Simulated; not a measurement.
**LiCuAuO2: the effect of strain**

The system is LiCuAuO2.

```
Au Cu O Li
1.0
     1.57171    0.90743    6.41882
    -1.57171    0.90743    6.41882
     0.00000   -1.81486    6.41882
Au Cu O Li
1 1 2 1
Direct
  0.99179 0.99179 0.99179
  0.51580 0.51580 0.51580
  0.10092 0.10092 0.10092
  0.88422 0.88422 0.88422
  0.75726 0.75726 0.75726
```

The cell comes from a database or a generator and needn't be the stable form of this composition.

Alike in all runs:

- Program: an electronic-structure code
- Task: single point
- Functional: PBE
- Potentials or basis: built-in PAW
- Cutoff: 420 eV (not typed: the program's choice for these potentials)
- k mesh: 8 × 8 × 8
- Occupations: fermi-dirac, width 0.05 eV
- Spin: no spin polarisation
- Kind of strain: biaxial

| strain | pressure (GPa) | largest force (eV/Å) |
| --- | --- | --- |
| -0.04 | 8.1 | 0.32 |
| -0.02 | 2.8 | 0.28 |
| -0.01 | 0.6 | 0.31 |
| 0 | -1.4 | 0.34 |
| 0.01 | -3.1 | 0.37 |
| 0.02 | -4.7 | 0.40 |
| 0.04 | ? | ? |

**Question.** What does the run with strain 0.04 give?

**Answer.** Pressure -7.2 GPa; largest force 0.46 eV/Å.

Worked out: A parabola through the other rows of the pressure, of slope -88.6 GPa per unit of strain there, extrapolates to -6.9 GPa, against the run's -7.2. A parabola through the other rows of the largest force, of slope 7.52 eV/Å per unit of strain there, extrapolates to 0.54 eV/Å, against the run's 0.46.

Caveats: an odd number of electrons without spin polarisation forces a metal; a magnetic or distorted state may lie lower; the run has no spin polarisation.

Run times: 7 timed runs behind this (PBE single point; inputs of 5 atoms) needed 2.3 to 3.3 s of wall time each (median 2.9 s), on 2 threads of AMD EPYC 9R45 (Zen 5). Launch command: `dft run input.yaml --threads 2 --pin off --max-ram 5632MiB --backend cpu --events-out ev --progress --plain --runs-dir out`. The hosts were shared with other jobs. The program was a development build.
